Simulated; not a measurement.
**CH7NOSSi: a few steps of dynamics**

What does CH7NOSSi do in its first 15 fs at constant energy, with the temperature set to 300 K?

Method: revPBE/6-31G*; program: unnamed code, Gaussian basis.

**1. Structure used throughout**

The structure was relaxed beforehand with PBE0-D4 in a triple-zeta def2 set.

SMILES `CO[SiH](N)S`, 12 atoms, charge 0, spin multiplicity 1.

Atoms are counted from 1 here; the program's logs count them from 0.

Bond lengths: C1–O2 1.410 Å, C1–H6 1.096 Å, C1–H7 1.095 Å, C1–H8 1.091 Å, O2–Si3 1.638 Å, Si3–N4 1.696 Å, Si3–S5 2.138 Å, Si3–H9 1.485 Å, N4–H10 1.007 Å, N4–H11 1.007 Å, S5–H12 1.343 Å. Angles: O2–C1–H6 111.6°, O2–C1–H7 111.3°, O2–C1–H8 108.2°, H6–C1–H7 108.4°, H6–C1–H8 108.5°, H7–C1–H8 108.7°, C1–O2–Si3 123.6°, O2–Si3–N4 113.3°, O2–Si3–S5 105.3°, O2–Si3–H9 109.2°, N4–Si3–S5 109.4°, N4–Si3–H9 107.8°, S5–Si3–H9 111.9°, Si3–N4–H10 120.7°, Si3–N4–H11 120.5°, H10–N4–H11 112.1°, Si3–S5–H12 93.8°.

**2. The run**

Contents of in.yaml:

```yaml
crystal:
  periodic: [false, false, false]
  atoms:
    - {symbol: C, position_ang: [-1.774031, 0.984568, -0.428053]}
    - {symbol: O, position_ang: [-1.063734, -0.127451, 0.068102]}
    - {symbol: Si, position_ang: [0.557233, -0.309205, -0.085670]}
    - {symbol: N, position_ang: [1.120880, -1.807836, 0.473018]}
    - {symbol: S, position_ang: [1.415556, 1.254728, 1.092455]}
    - {symbol: H, position_ang: [-1.528495, 1.185403, -1.477546]}
    - {symbol: H, position_ang: [-1.560681, 1.885977, 0.155819]}
    - {symbol: H, position_ang: [-2.841027, 0.767029, -0.357202]}
    - {symbol: H, position_ang: [0.927329, -0.190033, -1.518880]}
    - {symbol: H, position_ang: [1.007847, -2.640027, -0.083244]}
    - {symbol: H, position_ang: [1.141128, -2.011409, 1.459060]}
    - {symbol: H, position_ang: [2.675097, 0.952957, 0.736142]}
basis:
  gaussian: {orbitals: "6-31G*"}
hamiltonian: {xc: {name: revPBE}}
md: {timestep: 0.5 fs, n_steps: 30, ensemble: nve, temperature: 300, initial_velocities: maxwell_boltzmann, seed: 495}
```

The run is started by

```bash
> dft run in.yaml --threads 4 --pin off --events-out ev --progress --plain --max-ram 10444MiB
```

Standard output:

```text
Functional definition: revPBE
  name "revPBE"
  cite "Zhang & Yang, Phys. Rev. Lett. 80, 890 (1998) doi:10.1103/PhysRevLett.80.890"
  cite "Perdew, Burke & Ernzerhof, Phys. Rev. Lett. 77, 3865 (1996) doi:10.1103/PhysRevLett.77.3865"
  parameter kappa = 1.245
  parameter beta = 0.06672455060314922
  exchange = pbe_x(kappa = kappa, mu = beta*pi^2/3)
  correlation = pbe_c(beta = beta)
1214 factors; their error is unknown
mean field evaluation 1: about -23385.7677 eV, gradient 7.6e1 eV
mean field evaluation 2: about -23354.2149 eV, gradient 1.4e2 eV
mean field evaluation 4: about -23396.9260 eV, gradient 1.0e1 eV
mean field evaluation 8: about -23397.1309 eV, gradient 2.4e-1 eV
mean field evaluation 16: about -23397.0504 eV, gradient 2.4e-4 eV
mean field -23397.05038439 eV, -859.8257425359 hartree, gradient 2.5e-5 eV, S^2 0.000000; 0 other end points of the search recorded, 0 dependent functions left out
the calculation of the forces begins
reference -23397.05042584 eV, -859.8257440594 hartree; 29, 29 occupied and 68, 68 virtual orbitals, 1214 factors
md step     0: t =     0.00 fs  T =   300.0 K  F+E_penalty+E_count = -23397.05038439 eV  E_kin = 0.387780 eV  conserved = -23396.66260439 eV  (29 SCF iters)
these checks for a lower state are left out or cut short: starts, cluster_reference, orbital_swaps, neighbouring_geometries, increment
1214 factors; their error is unknown
mean field -23397.04819352 eV, -859.8256620228 hartree, gradient 7.1e-6 eV, S^2 0.000000; 0 other end points of the search recorded, 0 dependent functions left out
the calculation of the forces begins
reference -23397.04823491 eV, -859.8256635440 hartree; 29, 29 occupied and 68, 68 virtual orbitals, 1214 factors
md step     1: t =     0.50 fs  T =   298.2 K  F+E_penalty+E_count = -23397.04819352 eV  E_kin = 0.385513 eV  conserved = -23396.66268076 eV  (31 SCF iters)
these checks for a lower state are left out or cut short: starts, cluster_reference, orbital_swaps, neighbouring_geometries, increment
1214 factors; their error is unknown
mean field evaluation 32: about -23397.0345 eV, gradient 7.1e-6 eV
mean field -23397.03448627 eV, -859.8251582910 hartree, gradient 7.1e-6 eV, S^2 0.000000; 0 other end points of the search recorded, 0 dependent functions left out
the calculation of the forces begins
reference -23397.03452761 eV, -859.8251598100 hartree; 29, 29 occupied and 68, 68 virtual orbitals, 1214 factors
md step     2: t =     1.00 fs  T =   287.7 K  F+E_penalty+E_count = -23397.03448627 eV  E_kin = 0.371891 eV  conserved = -23396.66259559 eV  (31 SCF iters)
[... from here on, the SCF cycles and remarks between the steps are left out ...]
md step     3: t =     1.50 fs  T =   269.3 K  F+E_penalty+E_count = -23397.01050097 eV  E_kin = 0.348109 eV  conserved = -23396.66239235 eV  (32 SCF iters)
md step     4: t =     2.00 fs  T =   245.4 K  F+E_penalty+E_count = -23396.97936167 eV  E_kin = 0.317225 eV  conserved = -23396.66213716 eV  (32 SCF iters)
md step     5: t =     2.50 fs  T =   219.1 K  F+E_penalty+E_count = -23396.94506674 eV  E_kin = 0.283177 eV  conserved = -23396.66188982 eV  (31 SCF iters)
md step     6: t =     3.00 fs  T =   193.3 K  F+E_penalty+E_count = -23396.91153769 eV  E_kin = 0.249847 eV  conserved = -23396.66169108 eV  (32 SCF iters)
md step     7: t =     3.50 fs  T =   170.5 K  F+E_penalty+E_count = -23396.88194349 eV  E_kin = 0.220379 eV  conserved = -23396.66156406 eV  (31 SCF iters)
md step     8: t =     4.00 fs  T =   152.2 K  F+E_penalty+E_count = -23396.85831327 eV  E_kin = 0.196796 eV  conserved = -23396.66151716 eV  (32 SCF iters)
md step     9: t =     4.50 fs  T =   139.1 K  F+E_penalty+E_count = -23396.84140170 eV  E_kin = 0.179858 eV  conserved = -23396.66154343 eV  (31 SCF iters)
md step    10: t =     5.00 fs  T =   130.9 K  F+E_penalty+E_count = -23396.83081508 eV  E_kin = 0.169197 eV  conserved = -23396.66161786 eV  (32 SCF iters)
md step    11: t =     5.50 fs  T =   126.7 K  F+E_penalty+E_count = -23396.82543513 eV  E_kin = 0.163738 eV  conserved = -23396.66169670 eV  (31 SCF iters)
md step    12: t =     6.00 fs  T =   125.6 K  F+E_penalty+E_count = -23396.82410956 eV  E_kin = 0.162377 eV  conserved = -23396.66173229 eV  (31 SCF iters)
md step    13: t =     6.50 fs  T =   127.4 K  F+E_penalty+E_count = -23396.82637001 eV  E_kin = 0.164667 eV  conserved = -23396.66170256 eV  (31 SCF iters)
md step    14: t =     7.00 fs  T =   132.4 K  F+E_penalty+E_count = -23396.83273493 eV  E_kin = 0.171097 eV  conserved = -23396.66163790 eV  (31 SCF iters)
md step    15: t =     7.50 fs  T =   141.3 K  F+E_penalty+E_count = -23396.84421270 eV  E_kin = 0.182597 eV  conserved = -23396.66161589 eV  (32 SCF iters)
md step    16: t =     8.00 fs  T =   154.3 K  F+E_penalty+E_count = -23396.86111456 eV  E_kin = 0.199402 eV  conserved = -23396.66171298 eV  (31 SCF iters)
md step    17: t =     8.50 fs  T =   170.2 K  F+E_penalty+E_count = -23396.88193472 eV  E_kin = 0.219997 eV  conserved = -23396.66193779 eV  (32 SCF iters)
md step    18: t =     9.00 fs  T =   186.5 K  F+E_penalty+E_count = -23396.90322884 eV  E_kin = 0.241011 eV  conserved = -23396.66221752 eV  (29 SCF iters)
md step    19: t =     9.50 fs  T =   199.8 K  F+E_penalty+E_count = -23396.92072141 eV  E_kin = 0.258280 eV  conserved = -23396.66244108 eV  (31 SCF iters)
md step    20: t =    10.00 fs  T =   207.7 K  F+E_penalty+E_count = -23396.93098777 eV  E_kin = 0.268463 eV  conserved = -23396.66252429 eV  (30 SCF iters)
md step    21: t =    10.50 fs  T =   209.1 K  F+E_penalty+E_count = -23396.93275625 eV  E_kin = 0.270312 eV  conserved = -23396.66244387 eV  (31 SCF iters)
md step    22: t =    11.00 fs  T =   205.1 K  F+E_penalty+E_count = -23396.92729623 eV  E_kin = 0.265063 eV  conserved = -23396.66223346 eV  (30 SCF iters)
md step    23: t =    11.50 fs  T =   198.0 K  F+E_penalty+E_count = -23396.91791053 eV  E_kin = 0.255947 eV  conserved = -23396.66196383 eV  (30 SCF iters)
md step    24: t =    12.00 fs  T =   191.2 K  F+E_penalty+E_count = -23396.90882985 eV  E_kin = 0.247110 eV  conserved = -23396.66171952 eV  (30 SCF iters)
md step    25: t =    12.50 fs  T =   187.5 K  F+E_penalty+E_count = -23396.90387524 eV  E_kin = 0.242298 eV  conserved = -23396.66157710 eV  (31 SCF iters)
md step    26: t =    13.00 fs  T =   188.5 K  F+E_penalty+E_count = -23396.90525164 eV  E_kin = 0.243668 eV  conserved = -23396.66158386 eV  (30 SCF iters)
md step    27: t =    13.50 fs  T =   194.2 K  F+E_penalty+E_count = -23396.91281402 eV  E_kin = 0.251072 eV  conserved = -23396.66174156 eV  (31 SCF iters)
md step    28: t =    14.00 fs  T =   202.7 K  F+E_penalty+E_count = -23396.92404981 eV  E_kin = 0.262047 eV  conserved = -23396.66200251 eV  (29 SCF iters)
md step    29: t =    14.50 fs  T =   210.9 K  F+E_penalty+E_count = -23396.93483519 eV  E_kin = 0.272554 eV  conserved = -23396.66228138 eV  (31 SCF iters)
these checks for a lower state are left out or cut short: starts, cluster_reference, orbital_swaps, neighbouring_geometries, increment
1214 factors; their error is unknown
mean field -23396.94079456 eV, -859.8217151838 hartree, gradient 9.5e-6 eV, S^2 0.000000; 0 other end points of the search recorded, 0 dependent functions left out
the calculation of the forces begins
reference -23396.94083653 eV, -859.8217167264 hartree; 29, 29 occupied and 68, 68 virtual orbitals, 1214 factors
1214 factors; their error is unknown
mean field evaluation 256: about -23396.9850 eV, gradient 4.2e0 eV
mean field -23396.94079456 eV, -859.8217151838 hartree, gradient 1.0e-5 eV, S^2 0.000000; 1 other end points of the search recorded, 0 dependent functions left out
the calculation of the forces begins
reference -23396.94083653 eV, -859.8217167264 hartree; 29, 29 occupied and 68, 68 virtual orbitals, 1214 factors
md step    30: t =    15.00 fs  T =   215.3 K  F+E_penalty+E_count = -23396.94079456 eV  E_kin = 0.278318 eV  conserved = -23396.66247696 eV  (30 SCF iters)
Total energy: -23396.94083653 eV, -859.8217167264 hartree
Atom 0 at    -1.749277     0.997128    -0.455557 Å, force    -0.006667    -0.070325     0.388447 eV/Å
Atom 1 at    -1.111350    -0.194143     0.095222 Å, force    -0.286440     0.724284    -0.558966 eV/Å
Atom 2 at     0.549500    -0.286525    -0.095269 Å, force    -0.113467    -0.529480     0.852980 eV/Å
Atom 3 at     1.101215    -1.813683     0.472736 Å, force     0.626798    -1.009381     0.478617 eV/Å
Atom 4 at     1.425650     1.263043     1.099590 Å, force     0.675239     0.139209     0.249984 eV/Å
Atom 5 at    -1.588714     1.096479    -1.541801 Å, force    -0.206804    -0.278937    -0.207173 eV/Å
Atom 6 at    -1.345139     1.930214    -0.023820 Å, force     0.020702    -0.010928     0.288128 eV/Å
Atom 7 at    -2.825759     0.941075    -0.204470 Å, force     0.152420    -0.047324    -0.220102 eV/Å
Atom 8 at     1.019425    -0.025126    -1.460291 Å, force    -0.033471    -0.218253    -0.716645 eV/Å
Atom 9 at     1.213848    -2.664373    -0.083457 Å, force    -0.181742     0.327124    -0.371903 eV/Å
Atom 10 at     1.288482    -2.087496     1.451170 Å, force    -0.286755     0.691149    -0.371211 eV/Å
Atom 11 at     2.687521     0.852877     0.718556 Å, force    -0.359814     0.282864     0.187845 eV/Å
Dipole moment:     0.099905    -0.304793    -0.241621 e Å
```

Wall time 13 s (4 threads of AMD EPYC 9R45, shared host).

**3. Frames and traces**

Every 2 steps, with energies from the start:

```
time (fs)  T (K)  potential (meV)  conserved (meV)  Si3–H9 (Å)
      0.0    300              0.0             0.00       1.485
      1.0    288             15.9             0.01       1.511
      2.0    245             71.0             0.47       1.536
      3.0    193            138.8             0.91       1.556
      4.0    152            192.1             1.09       1.570
      5.0    131            219.6             0.99       1.574
      6.0    126            226.3             0.87       1.569
      7.0    132            217.6             0.97       1.554
      8.0    154            189.3             0.89       1.532
      9.0    186            147.2             0.39       1.506
     10.0    208            119.4             0.08       1.478
     11.0    205            123.1             0.37       1.455
     12.0    191            141.6             0.88       1.441
     13.0    189            145.1             1.02       1.438
     14.0    203            126.3             0.60       1.447
     15.0    215            109.6             0.13       1.467
```

Positions (Å) and forces (eV/Å) at 15.0 fs:

```xyz
12

C    -1.749    0.997   -0.456   -0.007   -0.070    0.388
O    -1.111   -0.194    0.095   -0.286    0.724   -0.559
Si    0.549   -0.287   -0.095   -0.113   -0.529    0.853
N     1.101   -1.814    0.473    0.627   -1.009    0.479
S     1.426    1.263    1.100    0.675    0.139    0.250
H    -1.589    1.096   -1.542   -0.207   -0.279   -0.207
H    -1.345    1.930   -0.024    0.021   -0.011    0.288
H    -2.826    0.941   -0.204    0.152   -0.047   -0.220
H     1.019   -0.025   -1.460   -0.033   -0.218   -0.717
H     1.214   -2.664   -0.083   -0.182    0.327   -0.372
H     1.288   -2.087    1.451   -0.287    0.691   -0.371
H     2.688    0.853    0.719   -0.360    0.283    0.188
```

**4. What came out**

| quantity | value |
| --- | --- |
| length | 30 steps of 0.5 fs |
| temperature, first and last frame | 300, 215 K |
| temperature, second half | mean 191 K, from 141 to 215 K |
| swing of the potential | 226 meV |
| largest change of the conserved energy | 1.09 meV |
| range of Si3–H9 | 1.438 to 1.574 Å |

**Reading.** The conserved energy moves by 1.09 meV, 0.5 % of the potential's swing, so the step is short enough for this stretch. Si3–H9 swings most, by 0.14 Å; no bond breaks. A run of 15 fs gives no averages.
